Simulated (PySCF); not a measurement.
# NaSn (quartet): changing the method, part 2 of 4

PySCF 2.14.0; each run moves one setting of the base script, with the edits that it forces. Earlier steps stand in the parts before.

### 3 Mn15 (ROKS)

Variant 1 changes functional: none (Hartree–Fock) → mn15; SCF type: ROHF → ROKS; step after the SCF: nevpt2 → analyze.

File input.py:

```python
from pyscf import gto, dft

mol = gto.M(
    atom='Na 0 0 0; Sn 0 0 2.925',
    basis='def2-svp',
    ecp={'Sn': 'def2-svp'},
    charge=0,
    spin=3,
    verbose=4,
)
mf = dft.ROKS(mol, xc='mn15')
mf.kernel()
mf.mulliken_pop()
mf.dip_moment()
print('orbital energies (hartree):', mf.mo_energy[..., max(0, mol.nelec[1]-3):mol.nelec[0]+3].round(4))
```

On the command line:

```
> OMP_NUM_THREADS=1 python input.py
```

The program printed:

```text
[... 20 set-up lines left out, the same as in an earlier log ...]
******** <class 'pyscf.dft.roks.ROKS'> ********
method = ROKS
[... 13 set-up lines left out, the same as in an earlier log ...]
XC library pyscf.dft.libxc version 7.0.0
    S. Lehtola, C. Steigemann, M. J.T. Oliveira, and M. A.L. Marques.,  SoftwareX 7, 1–5 (2018)
XC functionals = mn15
    H. S. Yu, X. He, S. L. Li, and D. G. Truhlar.,  Chem. Sci. 7, 5032-5051 (2016)
    H. S. Yu, X. He, S. L. Li, and D. G. Truhlar.,  Chem. Sci. 7, 5032-5051 (2016)
radial grids:
    Treutler-Ahlrichs [JCP 102, 346 (1995); DOI:10.1063/1.469408] (M4) radial grids
[... 1 set-up line left out, the same as in an earlier log ...]
becke partition: Becke, JCP 88, 2547 (1988); DOI:10.1063/1.454033
pruning grids: <function nwchem_prune>
grids dens level: 3
symmetrized grids: False
atomic radii adjust function: <function treutler_atomic_radii_adjust>
small_rho_cutoff = 0
[... 1 set-up line left out, the same as in an earlier log ...]
tot grids = 40064
init E= -353.654172790805
  HOMO = -0.761750275426536  LUMO = -0.349838960739419  gap/eV = 11.20868
cycle= 1 E= -375.052376125584  delta_E= -21.4  |g|= 2.19  |ddm|= 5.02

WARN: HOMO 0.077629855222392 >= LUMO 0.0498653290205966

cycle= 2 E= -374.721431391626  delta_E= 0.331  |g|= 2.04  |ddm|= 8.45
  HOMO = -0.15735515969424  LUMO = 0.00291763608936435  gap/eV = 4.36124
cycle= 3 E= -375.887930962603  delta_E= -1.17  |g|= 0.247  |ddm|= 7.56
  HOMO = -0.0525686166008118  LUMO = -0.0139815035298941  gap/eV = 1.05001
cycle= 4 E= -375.931340482965  delta_E= -0.0434  |g|= 0.132  |ddm|= 0.911
  HOMO = -0.0767106499242462  LUMO = -0.00870091944545948  gap/eV = 1.85064
cycle= 5 E= -375.945179904724  delta_E= -0.0138  |g|= 0.0208  |ddm|= 0.269
  HOMO = -0.0867781180784238  LUMO = -0.0106672385893276  gap/eV = 2.07108
cycle= 6 E= -375.945401543905  delta_E= -0.000222  |g|= 0.0039  |ddm|= 0.0492
  HOMO = -0.0880384545751023  LUMO = -0.0099428385951299  gap/eV = 2.12509
cycle= 7 E= -375.945418582797  delta_E= -1.7e-05  |g|= 0.000937  |ddm|= 0.0118
  HOMO = -0.0875071880938618  LUMO = -0.00994168449742006  gap/eV = 2.11066
cycle= 8 E= -375.945419688114  delta_E= -1.11e-06  |g|= 0.000126  |ddm|= 0.00309
  HOMO = -0.0875750502476688  LUMO = -0.00993932731069691  gap/eV = 2.11258
cycle= 9 E= -375.945419713347  delta_E= -2.52e-08  |g|= 1.96e-05  |ddm|= 0.000476
  HOMO = -0.0875785333841925  LUMO = -0.00993754136698755  gap/eV = 2.11272
cycle= 10 E= -375.945419714951  delta_E= -1.6e-09  |g|= 6.42e-06  |ddm|= 0.000157
  HOMO = -0.0875814933089968  LUMO = -0.00993538225347379  gap/eV = 2.11286
cycle= 11 E= -375.945419715032  delta_E= -8.05e-11  |g|= 7.56e-07  |ddm|= 3.03e-05
  HOMO = -0.0875818705209681  LUMO = -0.0099352853389334  gap/eV = 2.11287
Extra cycle  E= -375.945419715033  delta_E= -1.14e-12  |g|= 4.23e-07  |ddm|= 3.39e-06
converged SCF energy = -375.945419715033
 ** Mulliken pop  **
pop of  0 Na 1s           1.99945
pop of  0 Na 2s           1.97858
pop of  0 Na 3s           0.36067
pop of  0 Na 4s           0.02683
pop of  0 Na 2px          1.99591
pop of  0 Na 2py          1.99591
pop of  0 Na 2pz          1.99484
pop of  0 Na 3px          0.07314
pop of  0 Na 3py          0.07314
pop of  0 Na 3pz          0.05302
pop of  0 Na 3dxy        -0.00001
pop of  0 Na 3dyz         0.01281
pop of  0 Na 3dz^2        0.00866
pop of  0 Na 3dxz         0.01281
pop of  0 Na 3dx2-y2     -0.00001
pop of  1 Sn 4s           1.59360
pop of  1 Sn 5s           0.42824
pop of  1 Sn 6s           1.31045
pop of  1 Sn 7s           0.58309
pop of  1 Sn 4px          1.08337
pop of  1 Sn 4py          1.08337
pop of  1 Sn 4pz          1.08669
pop of  1 Sn 5px          0.90726
pop of  1 Sn 5py          0.90726
pop of  1 Sn 5pz          0.90083
pop of  1 Sn 6px          0.42416
pop of  1 Sn 6py          0.42416
pop of  1 Sn 6pz          0.33179
pop of  1 Sn 7px          0.50164
pop of  1 Sn 7py          0.50164
pop of  1 Sn 7pz          0.33784
pop of  1 Sn 4dxy         1.93501
pop of  1 Sn 4dyz         1.93305
pop of  1 Sn 4dz^2        1.93139
pop of  1 Sn 4dxz         1.93305
pop of  1 Sn 4dx2-y2      1.93501
pop of  1 Sn 5dxy         0.06500
pop of  1 Sn 5dyz         0.06865
pop of  1 Sn 5dz^2        0.07403
pop of  1 Sn 5dxz         0.06865
pop of  1 Sn 5dx2-y2      0.06500
 ** Mulliken atomic charges  **
charge of    0Na =      0.41426
charge of    1Sn =     -0.41426
Dipole moment(X, Y, Z, Debye):  0.00000,  0.00000, -7.26809
orbital energies (hartree): [-0.9811 -0.9811 -0.4036 -0.116  -0.0876 -0.0876 -0.0099  0.0564  0.0564]
```

Wall time 8.1 s (1 thread of Arm Neoverse V1, shared host); peak memory 0.19 GiB.

Result: E(SCF) = -375.945420 Eh, 11 cycles, μ = 7.27 D.

### 4 MP2 (UHF)

Variant 2 changes step after the SCF: nevpt2 → mp2; SCF type: ROHF → UHF; frozen orbitals: none → 5.

File input.py:

```python
from pyscf import gto, scf, mp

mol = gto.M(
    atom='Na 0 0 0; Sn 0 0 2.925',
    basis='def2-svp',
    ecp={'Sn': 'def2-svp'},
    charge=0,
    spin=3,
    verbose=4,
)
mf = scf.UHF(mol)
mf.kernel()
mp.MP2(mf, frozen=5).kernel()
mf.dip_moment()
print('orbital energies (hartree):', [e[max(0, n-3):n+3].round(4) for e, n in zip(mf.mo_energy, mol.nelec)])
```

On the command line:

```
> OMP_NUM_THREADS=1 python input.py
```

The program printed:

```text
[... 20 set-up lines left out, the same as in an earlier log ...]
******** <class 'pyscf.scf.uhf.UHF'> ********
method = UHF
[... 12 set-up lines left out, the same as in an earlier log ...]
number electrons alpha = 18  beta = 15
[... 1 set-up line left out, the same as in an earlier log ...]
init E= -351.862695262472
[... the frontier-level lines of each cycle are left out ...]

cycle= 1 E= -374.609647495274  delta_E= -22.7  |g|= 1.02  |ddm|=  4.4
cycle= 2 E= -375.098605525322  delta_E= -0.489  |g|= 0.417  |ddm|= 2.79
cycle= 3 E= -375.155138921037  delta_E= -0.0565  |g|= 0.0343  |ddm|= 0.45
cycle= 4 E= -375.15761536927  delta_E= -0.00248  |g|= 0.0152  |ddm|= 0.125
cycle= 5 E= -375.158274966994  delta_E= -0.00066  |g|= 0.00331  |ddm|= 0.0928
cycle= 6 E= -375.158304208913  delta_E= -2.92e-05  |g|= 0.000795  |ddm|= 0.0211
cycle= 7 E= -375.158306162983  delta_E= -1.95e-06  |g|= 0.000193  |ddm|= 0.0055
cycle= 8 E= -375.158306311185  delta_E= -1.48e-07  |g|= 6.71e-05  |ddm|= 0.00129
cycle= 9 E= -375.158306334186  delta_E= -2.3e-08  |g|= 1.88e-05  |ddm|= 0.000642
cycle= 10 E= -375.158306336084  delta_E= -1.9e-09  |g|= 8.41e-06  |ddm|= 0.000109
cycle= 11 E= -375.158306336542  delta_E= -4.58e-10  |g|= 3.92e-06  |ddm|= 5.78e-05
Extra cycle  E= -375.158306336599  delta_E= -5.75e-11  |g|= 2.72e-06  |ddm|= 1.64e-05
converged SCF energy = -375.158306336599  <S^2> = 3.7566263  2S+1 = 4.0033118

******** <class 'pyscf.mp.ump2.UMP2'> ********
nocc = (np.int64(13), np.int64(10)), nmo = (36, 36)
frozen orbitals 5
E(UMP2) = -375.22884564798  E_corr = -0.0705393113813525
E(SCS-UMP2) = -375.223146187892  E_corr = -0.0648398512928016
E_corr(same-spin) = -0.02285460272864
E_corr(oppo-spin) = -0.0476847086527124
Dipole moment(X, Y, Z, Debye):  0.00000, -0.00000, -8.27913
orbital energies (hartree): [array([-0.2395, -0.2197, -0.2197, -0.0093,  0.0648,  0.0648]), array([-1.232 , -1.232 , -0.3756, -0.0104,  0.0641,  0.0641])]
```

Wall time 1.1 s (1 thread of Arm Neoverse V1, shared host).

Outcome: E(SCF) = -375.158306 Eh (-0.0572 eV from the base), 11 cycles, E(MP2) − E(SCF) = -0.07054 Eh, ⟨S²⟩ = 3.757, μ = 8.28 D (of the SCF density).

### 5 Lc_wpbe (ROKS)

Variant 3 changes functional: none (Hartree–Fock) → lc_wpbe; SCF type: ROHF → ROKS; step after the SCF: nevpt2 → analyze.

File input.py:

```python
from pyscf import gto, dft

mol = gto.M(
    atom='Na 0 0 0; Sn 0 0 2.925',
    basis='def2-svp',
    ecp={'Sn': 'def2-svp'},
    charge=0,
    spin=3,
    verbose=4,
)
mf = dft.ROKS(mol, xc='lc_wpbe')
mf.kernel()
mf.mulliken_pop()
mf.dip_moment()
print('orbital energies (hartree):', mf.mo_energy[..., max(0, mol.nelec[1]-3):mol.nelec[0]+3].round(4))
```

On the command line:

```
> OMP_NUM_THREADS=1 python input.py
```

The program printed:

```text
[... 37 set-up lines left out, the same as in an earlier log ...]
XC functionals = lc_wpbe
    O. A. Vydrov and G. E. Scuseria.,  J. Chem. Phys. 125, 234109 (2006)
[... 11 set-up lines left out, the same as in an earlier log ...]
init E= -353.695925074559
  HOMO = -0.73247281611564  LUMO = -0.321366835439861  gap/eV = 11.18676
cycle= 1 E= -375.76883121112  delta_E= -22.1  |g|= 1.72  |ddm|= 4.66

WARN: HOMO 0.121449014734147 >= LUMO 0.0439803156171683

cycle= 2 E= -375.959033318734  delta_E= -0.19  |g|= 1.22  |ddm|= 5.35
  HOMO = -0.0839837880113024  LUMO = -0.0234677571149646  gap/eV = 1.64673
cycle= 3 E= -376.444564864887  delta_E= -0.486  |g|= 0.12  |ddm|=  4.2
  HOMO = -0.062545757012518  LUMO = -0.0164520284234488  gap/eV = 1.25427
cycle= 4 E= -376.458521348794  delta_E= -0.014  |g|= 0.0453  |ddm|= 0.422
  HOMO = -0.0822171120901393  LUMO = -0.00411449257003227  gap/eV = 2.12528
cycle= 5 E= -376.459891295536  delta_E= -0.00137  |g|= 0.00776  |ddm|= 0.0792
  HOMO = -0.086665447278463  LUMO = -0.00438901668769631  gap/eV = 2.23886
cycle= 6 E= -376.459955182693  delta_E= -6.39e-05  |g|= 0.00254  |ddm|= 0.0219
  HOMO = -0.0861240328004479  LUMO = -0.00449549827667539  gap/eV = 2.22123
cycle= 7 E= -376.459960062505  delta_E= -4.88e-06  |g|= 0.000539  |ddm|= 0.0094
  HOMO = -0.0859615699785515  LUMO = -0.00453121196878215  gap/eV = 2.21583
cycle= 8 E= -376.459960462855  delta_E= -4e-07  |g|= 7.94e-05  |ddm|= 0.00188
  HOMO = -0.0859942676422985  LUMO = -0.00454355792319916  gap/eV = 2.21639
cycle= 9 E= -376.459960478036  delta_E= -1.52e-08  |g|= 1.54e-05  |ddm|= 0.000487
  HOMO = -0.0859917345381513  LUMO = -0.00454934712566057  gap/eV = 2.21616
cycle= 10 E= -376.459960478851  delta_E= -8.16e-10  |g|= 3.1e-06  |ddm|= 0.000107
  HOMO = -0.0859901485825115  LUMO = -0.00455064674088845  gap/eV = 2.21608
Extra cycle  E= -376.459960478871  delta_E= -2.01e-11  |g|= 1.49e-06  |ddm|= 2.14e-05
converged SCF energy = -376.459960478871
 ** Mulliken pop  **
pop of  0 Na 1s           1.99956
pop of  0 Na 2s           1.98419
pop of  0 Na 3s           0.31319
pop of  0 Na 4s           0.00785
pop of  0 Na 2px          1.99502
pop of  0 Na 2py          1.99502
pop of  0 Na 2pz          1.99387
pop of  0 Na 3px          0.06612
pop of  0 Na 3py          0.06612
pop of  0 Na 3pz          0.07900
pop of  0 Na 3dxy         0.00000
pop of  0 Na 3dyz         0.01593
pop of  0 Na 3dz^2        0.01335
pop of  0 Na 3dxz         0.01593
pop of  0 Na 3dx2-y2      0.00000
pop of  1 Sn 4s           1.60036
pop of  1 Sn 5s           0.43160
pop of  1 Sn 6s           1.24108
pop of  1 Sn 7s           0.61668
pop of  1 Sn 4px          1.08297
pop of  1 Sn 4py          1.08297
pop of  1 Sn 4pz          1.08563
pop of  1 Sn 5px          0.91721
pop of  1 Sn 5py          0.91721
pop of  1 Sn 5pz          0.91314
pop of  1 Sn 6px          0.41292
pop of  1 Sn 6py          0.41292
pop of  1 Sn 6pz          0.34789
pop of  1 Sn 7px          0.50827
pop of  1 Sn 7py          0.50827
pop of  1 Sn 7pz          0.36729
pop of  1 Sn 4dxy         1.94065
pop of  1 Sn 4dyz         1.93918
pop of  1 Sn 4dz^2        1.93797
pop of  1 Sn 4dxz         1.93918
pop of  1 Sn 4dx2-y2      1.94065
pop of  1 Sn 5dxy         0.05935
pop of  1 Sn 5dyz         0.06238
pop of  1 Sn 5dz^2        0.06736
pop of  1 Sn 5dxz         0.06238
pop of  1 Sn 5dx2-y2      0.05935
 ** Mulliken atomic charges  **
charge of    0Na =      0.45485
charge of    1Sn =     -0.45485
Dipole moment(X, Y, Z, Debye):  0.00000, -0.00000, -8.20393
orbital energies (hartree): [-1.0566 -1.0566 -0.4757 -0.1165 -0.086  -0.086  -0.0046  0.0684  0.0684]
```

Run time: 5.4 s. Hardware: 1 thread of Arm Neoverse V1, shared host.

Outcome: E(SCF) = -376.459960 Eh, 10 cycles, μ = 8.20 D.

(Continued in part 3 of 4.)
